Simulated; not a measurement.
# GaC+ (singlet): one geometry, many settings at distance C1–Ga2 = 1.860 Å

Aim: run GaC+ (singlet) at one geometry under a spread of methods and options, and see what each costs and gives.

Method: the settings change from run to run; program: unnamed code, Gaussian basis.

35 further runs of the same task are left out: 9 for a known fault of the program, 19 that didn't finish, 7 set aside as unsound or not needed. Runs told in other sessions of the task aren't counted.

## 1. The system

The geometry derives from a PBE0/def2-TZVP stationary point (not a proven minimum). One bond is set to the value named and the two fragments are kept rigid. No spin-orbit coupling is included. The filled d shell of Ga may be among the frozen orbitals whatever the setting's name suggests.

2 atoms, charge 1, spin multiplicity 1.

Atoms are counted from 1 here; the program's logs count them from 0.

Bond lengths: C1–Ga2 1.860 Å.

Geometry (Å):

```xyz
2
CGa
C     0.0000    0.0000    0.0000
Ga    0.0000    0.0000    1.8600
```

## 2. FCI states/STO-3G

The input, in.yaml:

```yaml
crystal:
  periodic: [false, false, false]
  atoms:
    - {symbol: C, position_ang: [0.000000, 0.000000, 0.000000]}
    - {symbol: Ga, position_ang: [0.000000, 0.000000, 1.860000]}
basis:
  gaussian: {orbitals: STO-3G, fitting: {mean_field: def2-universal-jkfit}}
total_charge: 1
correlation: {active_space: {window: {electrons: 6, orbitals: 8}, states: [{multiplicity: 1, weights: [1, 1, 1, 1]}, {multiplicity: 3, weights: [1, 1, 1]}], fixed_orbitals: true}}
```

Launch:

```sh
> dft run in.yaml --threads 1 --pin off --events-out ev --progress --plain --max-ram 2393MiB
```

Log:

```text
Functional definition: HF
  name "HF"
  cite "Fock, Z. Phys. 61, 126 (1930) doi:10.1007/BF01340294"
  parent pbe
  exchange = exact_x
  correlation = 0
341 factors; integrals over basis functions are off by at most 1.6e-2 eV
mean field evaluation 1: about -52712.3780 eV, gradient 8.2e1 eV
mean field evaluation 2: about -52698.1500 eV, gradient 7.8e1 eV
mean field evaluation 4: about -52728.9043 eV, gradient 3.3e0 eV
mean field evaluation 8: about -52729.1610 eV, gradient 4.2e-1 eV
mean field evaluation 16: about -52729.3235 eV, gradient 2.8e-1 eV
mean field evaluation 32: about -52727.9567 eV, gradient 9.7e0 eV
mean field evaluation 64: about -52717.0804 eV, gradient 6.3e0 eV
mean field evaluation 96: about -52729.3251 eV, gradient 1.8e-1 eV
mean field evaluation 128: about -52729.1741 eV, gradient 8.0e-2 eV
mean field -52729.32624119 eV, -1937.7669981426 hartree, gradient 2.2e-6 eV, S^2 0.000000; 13 other end points of the search recorded, 0 dependent functions left out
reference -52729.32624119 eV, -1937.7669981426 hartree; 18, 18 occupied and 5, 5 virtual orbitals, 341 factors
state -52735.14815440 eV, -1937.9809495069 hartree
state -52735.13158310 eV, -1937.9803405230 hartree
state -52735.10569384 eV, -1937.9793891100 hartree
state -52735.01759670 eV, -1937.9761515998 hartree
state -52736.31689480 eV, -1938.0238999245 hartree
state -52735.23334205 eV, -1937.9840800952 hartree
state -52735.16453967 eV, -1937.9815516545 hartree
Total energy: -52735.30254351 eV, -1937.9866232020 hartree
```

Wall time 1.5 s (1 thread of Arm Neoverse V2, shared host).

## 3. CISD/def2-mTZVP

The input, in.yaml:

```yaml
crystal:
  periodic: [false, false, false]
  atoms:
    - {symbol: C, position_ang: [0.000000, 0.000000, 0.000000]}
    - {symbol: Ga, position_ang: [0.000000, 0.000000, 1.860000]}
basis:
  gaussian: {orbitals: def2-mTZVP}
total_charge: 1
hamiltonian: {pseudopotentials: {relativity: scalar}}
correlation: {active_space: {ras: {orbitals: [3, 0, 37], electrons: 6, max_holes: 2, max_particles: 2}, fixed_orbitals: true}}
```

Launched as before.

Log:

```text
Functional definition: HF
  name "HF"
  cite "Fock, Z. Phys. 61, 126 (1930) doi:10.1007/BF01340294"
  parent pbe
  exchange = exact_x
  correlation = 0
502 factors; integrals over basis functions are off by at most 1.2e-3 eV
mean field evaluation 1: about -53757.6786 eV, gradient 2.8e1 eV
mean field evaluation 2: about -53757.6789 eV, gradient 2.8e1 eV
mean field evaluation 4: about -53760.7880 eV, gradient 3.1e0 eV
mean field evaluation 8: about -53760.8778 eV, gradient 2.5e-1 eV
mean field evaluation 16: about -53743.3425 eV, gradient 1.2e1 eV
mean field evaluation 32: about -53760.8789 eV, gradient 2.3e-6 eV
mean field evaluation 64: about -53760.8778 eV, gradient 1.1e-1 eV
mean field evaluation 96: about -53754.6839 eV, gradient 3.2e1 eV
mean field evaluation 128: about -53760.8778 eV, gradient 2.7e-1 eV
mean field -53760.87890842 eV, -1975.6758594519 hartree, gradient 1.9e-6 eV, S^2 0.000000; 12 other end points of the search recorded, 0 dependent functions left out
reference -53760.87890842 eV, -1975.6758594519 hartree; 18, 18 occupied and 37, 37 virtual orbitals, 502 factors
state -53765.19035044 eV, -1975.8343020236 hartree
Total energy: -53765.19035044 eV, -1975.8343020236 hartree
Relativity: scalar
```

It took 2.4 s on 1 thread of Arm Neoverse V2, shared host.

From the report: 4,662 determinants.

## 4. CCSDT on RHF/cc-pVDZ

The input, in.yaml:

```yaml
crystal:
  periodic: [false, false, false]
  atoms:
    - {symbol: C, position_ang: [0.000000, 0.000000, 0.000000]}
    - {symbol: Ga, position_ang: [0.000000, 0.000000, 1.860000]}
basis:
  gaussian: {orbitals: cc-pVDZ}
total_charge: 1
magnetization: {spin_polarized: false}
correlation: {method: ccsdt, electrons: outside_noble_gas}
accuracy: high
```

Same command.

Log:

```text
Functional definition: HF
  name "HF"
  cite "Fock, Z. Phys. 61, 126 (1930) doi:10.1007/BF01340294"
  parent pbe
  exchange = exact_x
  correlation = 0
798 factors; integrals over basis functions are off by at most 4.4e-9 eV
mean field evaluation 1: about -53346.2352 eV, gradient 2.5e1 eV
mean field evaluation 2: about -53346.3118 eV, gradient 2.5e1 eV
mean field evaluation 4: about -53349.1015 eV, gradient 1.9e0 eV
mean field evaluation 8: about -53349.1760 eV, gradient 4.6e-1 eV
mean field evaluation 16: about -53349.1815 eV, gradient 4.9e-7 eV
mean field evaluation 32: about -53349.1815 eV, gradient 2.3e-4 eV
mean field evaluation 64: about -53349.1815 eV, gradient 3.4e-8 eV
mean field evaluation 96: about -53348.9231 eV, gradient 2.7e0 eV
mean field evaluation 128: about -53349.1811 eV, gradient 5.4e-2 eV
mean field evaluation 160: about -53349.1436 eV, gradient 3.7e-1 eV
mean field evaluation 192: about -53342.7314 eV, gradient 1.2e1 eV
mean field evaluation 224: about -53333.8420 eV, gradient 4.2e1 eV
mean field evaluation 256: about -53349.1814 eV, gradient 1.1e-1 eV
mean field -53349.18152272 eV, -1960.5462595858 hartree, gradient 1.3e-8 eV, S^2 0.000000; 12 other end points of the search recorded, 0 dependent functions left out; unrestricted orbitals would lower it
mean field evaluation 288: about -53351.1760 eV, gradient 6.7e-1 eV
determinant -53349.18152272 eV, -1960.5462595858 hartree, with singles and doubles -53353.77846087 eV, -1960.7151939470 hartree
determinant -53348.25160176 eV, -1960.5120856211 hartree, with singles and doubles -53352.05208858 eV, -1960.6517509356 hartree
mean field evaluation 320: about -53351.1748 eV, gradient 1.2e0 eV
mean field evaluation 352: about -53349.7495 eV, gradient 2.3e-1 eV
mean field evaluation 384: about -53349.1815 eV, gradient 5.2e-4 eV
mean field evaluation 416: about -53351.1905 eV, gradient 3.4e-1 eV
mean field evaluation 448: about -53351.1742 eV, gradient 6.7e-1 eV
unrestricted determinant -53351.20058469 eV, -1960.6204587448 hartree, S^2 1.6156
15 core orbitals not correlated: weight in the atoms' cores, before any rotation towards them, 0.994 or more for the frozen orbitals, at most 0.006 for the correlated occupied ones
reference -53349.18152272 eV, -1960.5462595858 hartree; 3, 3 occupied and 23, 23 virtual orbitals, 798 factors
second order -3.46343228 eV of doubles, -0.00000000 eV of singles
cycle   1  -4.00873297 eV  change   -5.5e-1 eV  update   1.2e-1
cycle   2  -4.47432129 eV  change   -4.7e-1 eV  update   7.0e-2
cycle   3  -4.82874227 eV  change   -3.5e-1 eV  update   5.0e-2
cycle   4  -4.84354121 eV  change   -1.5e-2 eV  update   2.4e-2
cycle   5  -4.87432941 eV  change   -3.1e-2 eV  update   1.6e-2
cycle   6  -4.89603621 eV  change   -2.2e-2 eV  update   1.2e-2
cycle   7  -4.88730501 eV  change    8.7e-3 eV  update   1.1e-2
cycle   8  -4.89575921 eV  change   -8.5e-3 eV  update   1.0e-2
cycle   9  -4.94510577 eV  change   -4.9e-2 eV  update   9.5e-3
cycle  10  -4.96109181 eV  change   -1.6e-2 eV  update   7.6e-3
cycle  11  -4.99381690 eV  change   -3.3e-2 eV  update   5.9e-3
cycle  12  -5.01798833 eV  change   -2.4e-2 eV  update   4.4e-3
cycle  13  -5.03149060 eV  change   -1.4e-2 eV  update   2.9e-3
cycle  14  -5.04096614 eV  change   -9.5e-3 eV  update   1.7e-3
cycle  15  -5.04001954 eV  change    9.5e-4 eV  update   7.7e-4
cycle  16  -5.04029666 eV  change   -2.8e-4 eV  update   4.1e-4
cycle  17  -5.04081100 eV  change   -5.1e-4 eV  update   1.8e-4
cycle  18  -5.04096706 eV  change   -1.6e-4 eV  update   1.0e-4
cycle  19  -5.04097241 eV  change   -5.4e-6 eV  update   6.3e-5
cycle  20  -5.04097540 eV  change   -3.0e-6 eV  update   3.3e-5
cycle  21  -5.04093797 eV  change    3.7e-5 eV  update   1.8e-5
cycle  22  -5.04093263 eV  change    5.3e-6 eV  update   9.7e-6
cycle  23  -5.04093165 eV  change    9.8e-7 eV  update   5.2e-6
cycle  24  -5.04093187 eV  change   -2.2e-7 eV  update   2.8e-6
cycle  25  -5.04093369 eV  change   -1.8e-6 eV  update   1.4e-6
cycle  26  -5.04093404 eV  change   -3.5e-7 eV  update   5.9e-7
cycle  27  -5.04093374 eV  change    3.0e-7 eV  update   3.2e-7
cycle  28  -5.04093402 eV  change   -2.8e-7 eV  update   1.9e-7
cycle  29  -5.04093369 eV  change    3.3e-7 eV  update   1.9e-7
cycle  30  -5.04093342 eV  change    2.7e-7 eV  update   1.4e-7
cycle  31  -5.04093333 eV  change    9.0e-8 eV  update   8.2e-8
cycle  32  -5.04093317 eV  change    1.5e-7 eV  update   4.5e-8
cycle  33  -5.04093314 eV  change    3.8e-8 eV  update   1.9e-8
cycle  34  -5.04093312 eV  change    1.6e-8 eV  update   8.7e-9
cycle  35  -5.04093311 eV  change    6.0e-9 eV  update   5.9e-9
cycle  36  -5.04093310 eV  change    1.7e-8 eV  update   4.1e-9
cycle  37  -5.04093308 eV  change    1.2e-8 eV  update   2.4e-9
cycle  38  -5.04093308 eV  change    5.6e-9 eV  update   1.2e-9
cycle  39  -5.04093308 eV  change    1.8e-9 eV  update  6.0e-10
cycle  40  -5.04093308 eV  change   2.9e-10 eV  update  2.9e-10
cycle  41  -5.04093308 eV  change   2.9e-10 eV  update  1.7e-10
cycle  42  -5.04093308 eV  change   9.6e-11 eV  update  1.1e-10
cycle  43  -5.04093308 eV  change   1.4e-10 eV  update  6.3e-11
WARN: these amplitudes may be one of several solutions (largest doubles amplitude 0.65, level shift 0.00 eV)
Total energy: -53354.22245579 eV, -1960.7315104595 hartree
```

Wall time 7 s (1 thread of Arm Neoverse V2, shared host).

From the report: correlation -5.0409 eV; T1 0.058; largest double amplitude 0.65. The report flags that the cluster equations may have other roots.

## 5. CCSDT(Q)/B on RHF/cc-pVDZ

in.yaml: that of step 4 with these lines changed.

```diff
@@ -9,3 +9,3 @@
 magnetization: {spin_polarized: false}
-correlation: {method: ccsdt, electrons: outside_noble_gas}
-accuracy: high
+correlation: {method: ccsdt_q_b, electrons: outside_noble_gas, diis_vectors: 4}
+scf: {lower_state_search: off}
```

Same command.

Log:

```text
Functional definition: HF
  name "HF"
  cite "Fock, Z. Phys. 61, 126 (1930) doi:10.1007/BF01340294"
  parent pbe
  exchange = exact_x
  correlation = 0
these checks for a lower state are left out or cut short: stability, starts, cluster_reference, orbital_swaps, neighbouring_geometries, increment
777 factors; integrals over basis functions are off by at most 1.9e-7 eV
mean field evaluation 1: about -53346.2407 eV, gradient 2.5e1 eV
mean field evaluation 2: about -53346.3118 eV, gradient 2.5e1 eV
mean field evaluation 4: about -53349.1014 eV, gradient 1.9e0 eV
mean field evaluation 8: about -53349.1760 eV, gradient 4.6e-1 eV
mean field evaluation 16: about -53349.1815 eV, gradient 1.8e-6 eV
mean field -53349.18152268 eV, -1960.5462595846 hartree, gradient 1.8e-6 eV, S^2 0.000000; 0 other end points of the search recorded, 0 dependent functions left out
15 core orbitals not correlated: weight in the atoms' cores, before any rotation towards them, 0.994 or more for the frozen orbitals, at most 0.006 for the correlated occupied ones
reference -53349.18152268 eV, -1960.5462595846 hartree; 3, 3 occupied and 23, 23 virtual orbitals, 777 factors
second order -3.46343234 eV of doubles, -0.00000000 eV of singles
cycle   1  -4.00873312 eV  change   -5.5e-1 eV  update   1.2e-1
cycle   2  -4.47432156 eV  change   -4.7e-1 eV  update   7.0e-2
cycle   3  -4.82874260 eV  change   -3.5e-1 eV  update   5.0e-2
cycle   4  -4.84354130 eV  change   -1.5e-2 eV  update   2.4e-2
cycle   5  -4.87432872 eV  change   -3.1e-2 eV  update   1.6e-2
cycle   6  -4.88585746 eV  change   -1.2e-2 eV  update   1.2e-2
cycle   7  -4.88742619 eV  change   -1.6e-3 eV  update   1.1e-2
cycle   8  -4.89311861 eV  change   -5.7e-3 eV  update   1.0e-2
cycle   9  -4.90656889 eV  change   -1.3e-2 eV  update   9.9e-3
cycle  10  -4.94362356 eV  change   -3.7e-2 eV  update   9.0e-3
cycle  11  -4.96279831 eV  change   -1.9e-2 eV  update   7.1e-3
cycle  12  -4.99111636 eV  change   -2.8e-2 eV  update   6.0e-3
cycle  13  -5.01354325 eV  change   -2.2e-2 eV  update   4.6e-3
cycle  14  -5.02553018 eV  change   -1.2e-2 eV  update   3.2e-3
cycle  15  -5.03161267 eV  change   -6.1e-3 eV  update   2.1e-3
cycle  16  -5.03635850 eV  change   -4.7e-3 eV  update   1.2e-3
cycle  17  -5.03687463 eV  change   -5.2e-4 eV  update   6.8e-4
cycle  18  -5.03816331 eV  change   -1.3e-3 eV  update   4.2e-4
cycle  19  -5.03850186 eV  change   -3.4e-4 eV  update   2.9e-4
cycle  20  -5.03858659 eV  change   -8.5e-5 eV  update   2.2e-4
cycle  21  -5.03917453 eV  change   -5.9e-4 eV  update   1.9e-4
cycle  22  -5.03983640 eV  change   -6.6e-4 eV  update   1.4e-4
cycle  23  -5.04072995 eV  change   -8.9e-4 eV  update   9.3e-5
cycle  24  -5.04081787 eV  change   -8.8e-5 eV  update   3.5e-5
cycle  25  -5.04090324 eV  change   -8.5e-5 eV  update   1.8e-5
cycle  26  -5.04092938 eV  change   -2.6e-5 eV  update   1.1e-5
cycle  27  -5.04092071 eV  change    8.7e-6 eV  update   5.4e-6
cycle  28  -5.04092870 eV  change   -8.0e-6 eV  update   3.7e-6
cycle  29  -5.04092452 eV  change    4.2e-6 eV  update   2.6e-6
cycle  30  -5.04092746 eV  change   -2.9e-6 eV  update   1.5e-6
cycle  31  -5.04092754 eV  change   -7.6e-8 eV  update   7.2e-7
cycle  32  -5.04092807 eV  change   -5.4e-7 eV  update   5.4e-7
cycle  33  -5.04092833 eV  change   -2.5e-7 eV  update   5.1e-7
cycle  34  -5.04092844 eV  change   -1.2e-7 eV  update   4.5e-7
cycle  35  -5.04092839 eV  change    5.0e-8 eV  update   4.5e-7
cycle   1  -5.04092859 eV  update   4.0e-7
cycle   2  -5.04092860 eV  change   -1.2e-8 eV  update   3.4e-7
cycle   3  -5.04092886 eV  change   -2.6e-7 eV  update   3.3e-7
cycle   4  -5.04092934 eV  change   -4.8e-7 eV  update   3.1e-7
cycle   5  -5.04093041 eV  change   -1.1e-6 eV  update   2.8e-7
cycle   6  -5.04093106 eV  change   -6.5e-7 eV  update   2.3e-7
cycle   7  -5.04093165 eV  change   -5.9e-7 eV  update   2.0e-7
cycle   8  -5.04093238 eV  change   -7.3e-7 eV  update   1.6e-7
cycle   9  -5.04093264 eV  change   -2.6e-7 eV  update   1.0e-7
cycle  10  -5.04093279 eV  change   -1.5e-7 eV  update   7.3e-8
perturbative correction -0.09803695 eV, -0.0036027916 hartree
WARN: these amplitudes may be one of several solutions (largest doubles amplitude 0.65, level shift 0.00 eV)
Total energy: -53354.32049243 eV, -1960.7351132393 hartree
Checks for a lower state left out: stability, starts, cluster_reference, orbital_swaps, neighbouring_geometries, increment
```

Wall time 2.1 s (1 thread of Arm Neoverse V2, shared host).

From the report: correlation -5.1390 eV; T1 0.058; largest double amplitude 0.65. The report flags that the cluster equations may have other roots.

[end of part 1 of 2]
